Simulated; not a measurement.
**Se: stress in a strained cell**

Se is deformed so: equal xx and yy strain of -2 %. What stress and forces result, by LAPW, PAW and all-electron datasets made for the crystal?

Program: an electronic-structure code. Level of theory: DFT PBEsol, scalar-relativistic. These are calculated values, not measurements.

### 1 The starting structure

The structure is trigonal, space group P3_121 (No. 152). The conventional cell has a = 4.366 Å, b = 4.366 Å, c = 4.954 Å, α = 90.00°, β = 90.00°, γ = 120.00°. Se (site symmetry 2) has 2 Se at 2.37 Å as nearest neighbours.

Structure file:

```cif
data_structure
_symmetry_space_group_name_H-M 'P 1'
_symmetry_Int_Tables_number 1
_cell_length_a 4.3662
_cell_length_b 4.3662
_cell_length_c 4.9536
_cell_angle_alpha 90.000
_cell_angle_beta 90.000
_cell_angle_gamma 120.000
_cell_volume 81.78
loop_
_atom_site_label
_atom_site_type_symbol
_atom_site_fract_x
_atom_site_fract_y
_atom_site_fract_z
_atom_site_occupancy
Se1 Se 0.22540 0.00000 0.33333 1
Se2 Se 0.00000 0.22540 0.66667 1
Se3 Se 0.77460 0.77460 0.00000 1
```

Atoms are numbered in the order of the input: Se1, Se2, Se3.

### 2 The deformed structure

Space group P3_121 before, P3_121 after.

### 3 LAPW, all electrons

Contents of input.yaml:

```yaml
crystal:
  lattice:
    - [4.2788759499, 0.0, 0.0]
    - [-2.139437975, 3.7056152723, 0.0]
    - [0.0, 0.0, 4.9536]
  atoms:
    - { symbol: Se, position: [0.2254, 0.0, 0.3333333333] }
    - { symbol: Se, position: [0.0, 0.2254, 0.6666666667] }
    - { symbol: Se, position: [0.7746, 0.7746, 0.0] }
kpoints:
  mp_grid: { grid: [6, 6, 5] }
  band_path:
    path:
      - [0.0, 0.0, 0.0]
      - [0.5, 0.0, 0.0]
      - [0.3333333333, 0.3333333333, 0.0]
      - [0.0, 0.0, 0.0]
      - [0.0, 0.0, 0.5]
      - [0.5, 0.0, 0.5]
      - [0.3333333333, 0.3333333333, 0.5]
      - [0.0, 0.0, 0.5]
      - [0.5, 0.0, 0.5]
    npoints: 5
scf:
  occupations: { method: fermi_dirac, width: 0.03 }
hamiltonian:
  xc: pbesol
  pseudopotentials: { kind: all_electron, lapw: { basis_error: 0.001 } }
output:
  forces: true
  stress: true
  eigenvalues: true
```

On the command line:

```sh
$ dft run input.yaml --threads 1 --pin off --max-ram 6144MiB --backend cpu --events-out ev --progress --plain --runs-dir out
```

What it wrote:

```text
LAPW: plane waves up to 9.377 Å⁻¹, error target 1.0e-3 eV per atom; small_component_spin mean_spin; Se in spheres of 1.174 Å, 24 of its electrons in bands, Dirac shells []
Engine: dft
Pseudopotentials: kind: all_electron
Pseudopotential: Se, LAPW, valence charge 24, Koelling and Harmon's equation, gaussian nucleus
Functional definition: PBEsol
  exchange = pbesol_x
  correlation = pbesol_c
Crystal: 3 atoms, lattice volume = 78.544 Å³
Basis set: ecut = 335.0298384945056 eV, 1119 PW (Γ), exchange–correlation at level 2
Bands: 44, of which v1, the nominal top of the filled ones, is band 36 counted from 1 (35 counted from 0)
Symmetry: 6 space group operations
Space group: P3121 (ITA 152), of the structure as read, at distance tolerance 4.3e-5 Å
k-points: 27 of 180 (time reversal used)
Non-local potential: Se, projectors of the file, none
Initial density: superposition of atomic densities (chi_scale 0.1, normalization cell)
Initial wavefunctions: plane waves of lowest kinetic energy (no species holds an atomic orbital)
Functional: x = pbesol(κ = 0.804, μ = 0.12345679012345678), c = pbesol(β = 0.046)
iter 1 solved again at ethr=3.16e-4 eV; its pass at ethr=1.00e-1 eV (dr2=2.28e-1 eV) is discarded
SCF iter   1: F=—  HF=-198242.441771 eV  |F-HF|=—  |Δ(HF+E_count)|=         —  Δρ=2.08e-2  dr2=2.26e-1  ethr=3.16e-4  ⟨swp⟩=2.9  Hψ=7369  notcnv=0
preconditioner: auto → Resta (q_TF=auto, 2.689 Å⁻¹)  ε∞=3.1  [insulator: Δε(μ)=1.354 eV  Ē_g=12.398 eV  σ=0.030 eV  W_gap=1.00  n_scr=22 (ndim 8)  ℏωp=17.8 eV  f_vac=0.165  D(μ)=0.00/eV (n_scr^D=0)  ε∞_Penn≈3.1]
SCF iter   2: F=—  HF=-198242.371487 eV  |F-HF|=—  |Δ(HF+E_count)|=   7.03e-2  Δρ=1.15e-2  dr2=7.34e-2  ethr=3.14e-4  ⟨swp⟩=2.0  Hψ=3453  notcnv=0
iter 3 solved again at ethr=3.17e-6 eV; its pass at ethr=1.02e-4 eV (dr2=2.28e-3 eV) is discarded
SCF iter   3: F=—  HF=-198242.353842 eV  |F-HF|=—  |Δ(HF+E_count)|=   1.76e-2  Δρ=1.83e-3  dr2=2.27e-3  ethr=3.17e-6  ⟨swp⟩=2.0  Hψ=5856  notcnv=0
SCF iter   4: F=—  HF=-198242.356423 eV  |F-HF|=—  |Δ(HF+E_count)|=         —  Δρ=5.25e-4  dr2=2.61e-4  ethr=3.16e-6  ⟨swp⟩=2.0  Hψ=3237  notcnv=0
the basis was enlarged: its passes take 364.5 KiB over the memory plan, 1 of 1 planned eigensolver slots
SCF iter   5: F=—  HF=-198242.356231 eV  |F-HF|=—  |Δ(HF+E_count)|=   1.92e-4  Δρ=1.84e-4  dr2=3.22e-5  ethr=3.62e-7  ⟨swp⟩=2.9  Hψ=3318  notcnv=0
SCF iter   6: F=—  HF=-198242.356254 eV  |F-HF|=—  |Δ(HF+E_count)|=   2.29e-5  Δρ=5.75e-5  dr2=3.57e-6  ethr=4.47e-8  ⟨swp⟩=3.0  Hψ=3394  notcnv=0
SCF iter   7: F=—  HF=-198242.356254 eV  |F-HF|=—  |Δ(HF+E_count)|=   1.58e-7  Δρ=3.02e-5  dr2=8.88e-7  ethr=4.96e-9  ⟨swp⟩=3.0  Hψ=3331  notcnv=0
SCF iter   8: F=-198242.356255 eV  HF=-198242.356255 eV  |F-HF|=7.43e-8  |Δ(HF+E_count)|=   1.36e-6  Δρ=7.68e-6  dr2=6.46e-8  ethr=1.23e-9  ⟨swp⟩=3.0  Hψ=3421  notcnv=0
SCF 1 converged in 8 iterations: F = -198242.356255 eV  dr2 = 6.46e-8
NSCF: frozen V_eff on 41 k-points
SCF converged after 8 iterations
Free energy (F): -198242.356255 eV
Harris-Foulkes:  -198242.356255 eV  (|F-HF|=7.43e-8)
Internal energy: -198242.356255 eV  (E = F + TS)
E sigma→0 (E₀):  -198242.356255 eV
Fermi energy:    8.458002 eV
--- Per-component energies (eV) ---
  E_band       = -4901.991631
  E_kinetic    = 202924.323344
  E_xc         = -7048.723523
  E_electrostatic = -394117.956076  (all electrons and nuclei)
  E_smearing   = -0.000000  (= −TS)
  E_closure    = 0.000000  (closes the sum)
  E_atoms      = -198230.900701  (free atoms, spherical and without spin; not in F)
  Σ components = -198242.356255   (vs F -198242.356255, Δ=0.00e0)
  Basis errors (estimates in eV, not in F): energy 5.0e-4 per atom: plane waves 4.6e-4 (2.7e-4 summed), levels above the bands 1.3e-118, relativity 1.9e-8, radial functions 4.5e-5, core shells 2.3e-9; eigenvalues (radial functions only) 6.2e-7; not estimated: angular momenta, meshes, grids; target (lapw.basis_error) 1.0e-3; muffin-tin radii Se 1.174 Å
--- Forces (eV/Å), atoms counted from 1 ---
  atom   1  Se     0.68034715     0.00000000     0.00000000
  atom   2  Se    -0.34017358     0.58919792     0.00000000
  atom   3  Se    -0.34017358    -0.58919792    -0.00000000
  max |Σ_I F_I| component: 5.55e-17 eV/Å
--- Stress (GPa, compression-positive) ---
        1.479811      -0.000000       0.000000
       -0.000000       1.479811       0.000000
        0.000000       0.000000       3.584328
  P = ⅓ Tr σ = 2.1813 GPa (21.813 kbar)
--- Band table (eV; the first three rows and the last of 27) ---
  k-point 0: bands = ["-200.1934", "-200.1930", "-200.1930", "-139.9643", "-139.9643", "-139.9612", "-139.9057", "-139.9038", "-139.9038", "-139.7039", "-139.7039", "-139.7038", "-40.4520", "-40.4520", "-40.4100", "-40.4019", "-40.4019", "-40.3500", "-40.2528", "-40.2471", "-40.2471", "-40.2044", "-40.2044", "-40.2009", "-40.1838", "-40.1550", "-40.1550", "-8.2466", "-3.9627", "-3.9627", "3.9933", "3.9933", "4.0149", "5.7487", "5.7487", "7.4699", "9.7595", "9.7595", "10.1032", "13.9647", "14.1559", "14.1559", "16.2178", "16.4717"]
  k-point 1: bands = ["-200.1934", "-200.1931", "-200.1929", "-139.9649", "-139.9635", "-139.9614", "-139.9056", "-139.9043", "-139.9034", "-139.7039", "-139.7039", "-139.7038", "-40.4642", "-40.4370", "-40.4112", "-40.4068", "-40.3942", "-40.3552", "-40.2526", "-40.2495", "-40.2446", "-40.2058", "-40.2030", "-40.2010", "-40.1812", "-40.1601", "-40.1517", "-8.0523", "-5.3466", "-2.6041", "3.4627", "4.1254", "4.3092", "5.8050", "6.0740", "7.1747", "9.4305", "9.4637", "9.7421", "14.5421", "14.7228", "14.8773", "15.1216", "16.0521"]
  k-point 2: bands = ["-200.1933", "-200.1932", "-200.1928", "-139.9653", "-139.9626", "-139.9619", "-139.9053", "-139.9048", "-139.9032", "-139.7039", "-139.7039", "-139.7039", "-40.4710", "-40.4237", "-40.4152", "-40.4094", "-40.3827", "-40.3680", "-40.2521", "-40.2512", "-40.2430", "-40.2067", "-40.2020", "-40.2014", "-40.1747", "-40.1670", "-40.1501", "-7.4786", "-6.5560", "-1.6438", "2.9214", "4.3654", "4.4674", "6.0689", "6.5533", "6.5548", "9.0557", "9.1367", "9.2253", "13.9575", "14.8310", "15.4037", "16.3055", "16.5037"]
  k-point 26: bands = ["-200.1933", "-200.1932", "-200.1928", "-139.9652", "-139.9626", "-139.9619", "-139.9053", "-139.9048", "-139.9032", "-139.7039", "-139.7039", "-139.7039", "-40.4709", "-40.4232", "-40.4149", "-40.4092", "-40.3827", "-40.3680", "-40.2523", "-40.2512", "-40.2429", "-40.2073", "-40.2018", "-40.2010", "-40.1762", "-40.1679", "-40.1483", "-6.9416", "-6.1575", "-2.8802", "1.9796", "2.4145", "3.0824", "6.3391", "7.3314", "7.7826", "9.1773", "10.6807", "10.8399", "14.3650", "15.6387", "16.1036", "16.2908", "18.1971"]
```

It took 64 s on 1 thread of Arm Neoverse V1, shared host; peak memory 0.37 GiB.

Read from it: pressure 2.18 GPa; gap 0.88 eV, indirect from L–H to H; largest force 0.680 eV/Å.

### 4 Frozen-core PAW

Contents of input.yaml:

```yaml
crystal:
  lattice:
    - [4.2788759499, 0.0, 0.0]
    - [-2.139437975, 3.7056152723, 0.0]
    - [0.0, 0.0, 4.9536]
  atoms:
    - { symbol: Se, position: [0.2254, 0.0, 0.3333333333] }
    - { symbol: Se, position: [0.0, 0.2254, 0.6666666667] }
    - { symbol: Se, position: [0.7746, 0.7746, 0.0] }
kpoints:
  mp_grid: { grid: [6, 6, 5] }
scf:
  occupations: { method: fermi_dirac, width: 0.03 }
hamiltonian:
  xc: pbesol
  pseudopotentials: { kind: paw }
output:
  forces: true
  stress: true
  eigenvalues: true
  efg: { contact_densities: true }
  write_density: true
  write_potential: true
  elf: true
  volumetric_format: npy
```

On the command line:

```sh
$ dft run input.yaml --threads 1 --pin off --max-ram 6144MiB --backend cpu --events-out ev --progress --plain --runs-dir out
```

What it wrote:

```text
[... 1 set-up line as earlier in the session ...]
Pseudopotentials: kind: paw
Pseudopotential: Se, paw, valence charge 16, recommended cutoff 420 eV (normal)
[... 3 set-up lines as earlier in the session ...]
Crystal: 3 atoms, lattice volume = 78.544 Å³
Basis set: ecut = 420 eV, 1511 PW (Γ), exchange–correlation on 60×60×72 points (8 copies of the dense FFT grid, shifted against one another)
Bands: 29, of which v1, the nominal top of the filled ones, is band 24 counted from 1 (23 counted from 0)
[... 2 set-up lines as earlier in the session ...]
k-points: 27 of 180 (time reversal used)
Non-local potential: Se, projectors of the file, l = 0: 2, l = 1: 2, l = 2: 3, l = 3: 1
PAW form: soft (Blöchl's): semilocal exchange-correlation on the pseudo side does not see the compensation charge
PAW frozen core: Se, regenerated for the run's functional, and the local potential with it (the file was generated under x = pbe(κ = 0.804, μ = 0.2195149727645171), c = pbe(β = 0.06672455060314922))
PAW one-centre angular grid: Se, 590 points (default); XC on 64 Gauss nodes
Initial density: superposition of atomic densities (neutral atoms: chi_scale 0, normalization atom), corrected by the library's trained network
Initial wavefunctions: pseudopotential atomic-orbital guess
[... 1 set-up line as earlier in the session ...]
SCF iter   1: F=—  HF=-16272.538243 eV  |F-HF|=—  |Δ(HF+E_count)|=         —  Δρ=2.34e-3  dr2=2.89e-3  ethr=1.77e-3  ⟨swp⟩=6.1  Hψ=3368  notcnv=0
preconditioner: auto → Resta (q_TF=auto, 2.513 Å⁻¹)  ε∞=3.8  [insulator: Δε(μ)=1.239 eV  Ē_g=10.534 eV  σ=0.030 eV  W_gap=1.00  n_scr=20 (ndim 8)  ℏωp=17.8 eV  f_vac=0.080  D(μ)=0.00/eV (n_scr^D=0)  ε∞_Penn≈3.8]
SCF iter   2: F=—  HF=-16272.538022 eV  |F-HF|=—  |Δ(HF+E_count)|=   2.21e-4  Δρ=1.39e-3  dr2=1.06e-3  ethr=6.02e-6  ⟨swp⟩=3.0  Hψ=1723  notcnv=0  defer=22
SCF iter   3: F=—  HF=-16272.538496 eV  |F-HF|=—  |Δ(HF+E_count)|=   4.73e-4  Δρ=2.65e-4  dr2=7.32e-5  ethr=2.20e-6  ⟨swp⟩=2.0  Hψ=1108  notcnv=0  defer=22
SCF iter   4: F=—  HF=-16272.538561 eV  |F-HF|=—  |Δ(HF+E_count)|=   6.54e-5  Δρ=9.45e-5  dr2=9.09e-6  ethr=1.52e-7  ⟨swp⟩=2.0  Hψ=1004  notcnv=0  defer=22
SCF iter   5: F=—  HF=-16272.538573 eV  |F-HF|=—  |Δ(HF+E_count)|=   1.16e-5  Δρ=1.58e-5  dr2=2.29e-7  ethr=1.89e-8  ⟨swp⟩=2.0  Hψ=1004  notcnv=0  defer=22
SCF iter   6: F=-16272.538573 eV  HF=-16272.538573 eV  |F-HF|=2.92e-8  |Δ(HF+E_count)|=   2.89e-7  Δρ=5.30e-6  dr2=2.06e-8  ethr=2.08e-10  ⟨swp⟩=10.8  Hψ=6783  notcnv=0
SCF 1 converged in 6 iterations: F = -16272.538573 eV  dr2 = 2.06e-8
SCF converged after 6 iterations
Free energy (F): -16272.538573 eV
Harris-Foulkes:  -16272.538573 eV  (|F-HF|=2.92e-8)
Internal energy: -16272.538573 eV  (E = F + TS)
E sigma→0 (E₀):  -16272.538573 eV
Fermi energy:    7.903141 eV
--- Per-component energies (eV) ---
  E_band       = -1210.402792
  E_kinetic    = 353.058644
  E_local      = -7617.983158  (includes V_loc(G=0)·N_el)
  E_nonlocal   = -1774.129528
  E_hartree    = 3735.779535
  E_xc         = -308.768046
  E_vxc        = -292.544513  (∫ρ·V_xc dr)
  E_paw        = -5605.337463  (= ΣΔE_a)
  E_vpaw       = 649.642724  (= ΣTr[D̂ρ^β])
  E_aug_tail   = -0.001803  (compensation charges beyond the density's cutoff)
  E_ewald      = -5058.182106
  E_core_change = 3.025351  (= ΣΔE_core)
  E_smearing   = -0.000000  (= −TS)
  E_closure    = 0.000000  (closes the sum)
  Σ components = -16272.538573   (vs F -16272.538573, Δ=0.00e0)
--- Forces (eV/Å), atoms counted from 1 ---
  atom   1  Se     0.68509543     0.00000000     0.00000000
  atom   2  Se    -0.34254772     0.59331005    -0.00000000
  atom   3  Se    -0.34254772    -0.59331005     0.00000000
  max |Σ_I F_I| component: 5.55e-17 eV/Å
--- Stress (GPa, compression-positive) ---
        1.481846      -0.000000       0.000000
       -0.000000       1.481846       0.000000
       -0.000000      -0.000000       3.594092
  P = ⅓ Tr σ = 2.1859 GPa (21.859 kbar)
--- PAW observables at the nuclei: V_zz in 10²¹ V/m², potentials from the cell's mean, atoms counted from 1 ---
  atom   1  Se V_zz =   -49.389881   η = 0.3631   by run symmetry: allowed
            electrostatic potential = -4707.995231 V   contact ρ = 262420.530654 e/Å³
  atom   2  Se V_zz =   -49.389881   η = 0.3631   by run symmetry: allowed
            electrostatic potential = -4707.995231 V   contact ρ = 262420.530654 e/Å³
  atom   3  Se V_zz =   -49.389881   η = 0.3631   by run symmetry: allowed
            electrostatic potential = -4707.995231 V   contact ρ = 262420.530654 e/Å³
--- Band table (eV; the first three rows and the last of 27) ---
  k-point 0: bands = ["-41.0314", "-41.0314", "-40.9896", "-40.9815", "-40.9815", "-40.9295", "-40.8161", "-40.8101", "-40.8101", "-40.7629", "-40.7629", "-40.7593", "-40.7383", "-40.7096", "-40.7096", "-8.8046", "-4.5187", "-4.5187", "3.4378", "3.4378", "3.4592", "5.1965", "5.1965", "6.9187", "9.1995", "9.1995", "9.5462", "13.4109", "13.6013"]
  k-point 1: bands = ["-41.0437", "-41.0164", "-40.9908", "-40.9865", "-40.9737", "-40.9346", "-40.8159", "-40.8125", "-40.8078", "-40.7643", "-40.7615", "-40.7595", "-40.7358", "-40.7149", "-40.7061", "-8.6102", "-5.9035", "-3.1590", "2.9055", "3.5698", "3.7546", "5.2529", "5.5218", "6.6231", "8.8711", "8.9046", "9.1855", "13.9882", "14.1673"]
  k-point 2: bands = ["-41.0505", "-41.0032", "-40.9948", "-40.9890", "-40.9619", "-40.9472", "-40.8153", "-40.8143", "-40.8063", "-40.7652", "-40.7605", "-40.7598", "-40.7295", "-40.7219", "-40.7045", "-8.0363", "-7.1135", "-2.1972", "2.3625", "3.8103", "3.9128", "5.5167", "6.0012", "6.0028", "8.4978", "8.5779", "8.6686", "13.4030", "14.2768"]
  k-point 26: bands = ["-41.0504", "-41.0028", "-40.9946", "-40.9889", "-40.9620", "-40.9472", "-40.8155", "-40.8143", "-40.8061", "-40.7657", "-40.7603", "-40.7594", "-40.7310", "-40.7228", "-40.7026", "-7.4999", "-6.7151", "-3.4327", "1.4217", "1.8602", "2.5288", "5.7848", "6.7793", "7.2312", "8.6163", "10.1229", "10.2820", "13.8102", "15.0837"]
```

Run time: 8.4 s. Hardware: 1 thread of Arm Neoverse V1, shared host; peak memory 0.34 GiB.

In short: pressure 2.19 GPa; gap on the k mesh 1.24 eV; largest force 0.685 eV/Å; Vzz Se1 -49.4 (η = 0.36) (10²¹ V/m²).

Density in a lattice plane of the grid's cell (edges 4.28 and 4.95 Å, at 0.000 of the third edge), which holds Se.

Ten even steps from '0' (0.02 e/Å³) to '9' (33.58 e/Å³):
```
00000000000000000000
00000000000000000000
00000000000000000000
00000000000000000000
00000000000000000000
00000000000000000000
00000000000000000000
00000000000000000000
00000000000000000000
00000000000000000000
00001100000000000000
00024420000000000000
00149951000000000000
00148841000000000000
00012310000000000000
00000000000000000000
00000000000000000000
00000000000000000000
00000000000000000000
00000000000000000000
```
Columns run along the first of these edges and rows up along the second, over one cell in 20 and 20 even steps from the bottom left corner. Atoms in the plane (fractional): Se at (0.23, 0.33).

ELF in the same plane.

Ten even steps from '0' (0.01) to '9' (0.82):
```
65432100000256788877
76431000000134677887
76431000000123567888
76431000000123567888
76432000000135678887
65432100000257888877
65543211000268999887
66654443210158999887
77777776531136999877
77888888863113677777
78887789985211345556
67754469997310011235
67531258998410000135
67632258998410001135
77765579997310122345
78888899974112456666
77788888752124788877
77666665421137999887
66544332100258999887
65432110000268999877
```
Columns run along the first of these edges and rows up along the second, over one cell in 20 and 20 even steps from the bottom left corner. Atoms in the plane (fractional): Se at (0.23, 0.33).

Both are smooth fields of the valence electrons: close to the nuclei they are not physical.

The highest ELF values outside the cores: 0.90 beside Se, off the lines to its neighbours, 1.0 Å from Se.

[end of part 1 of 2]
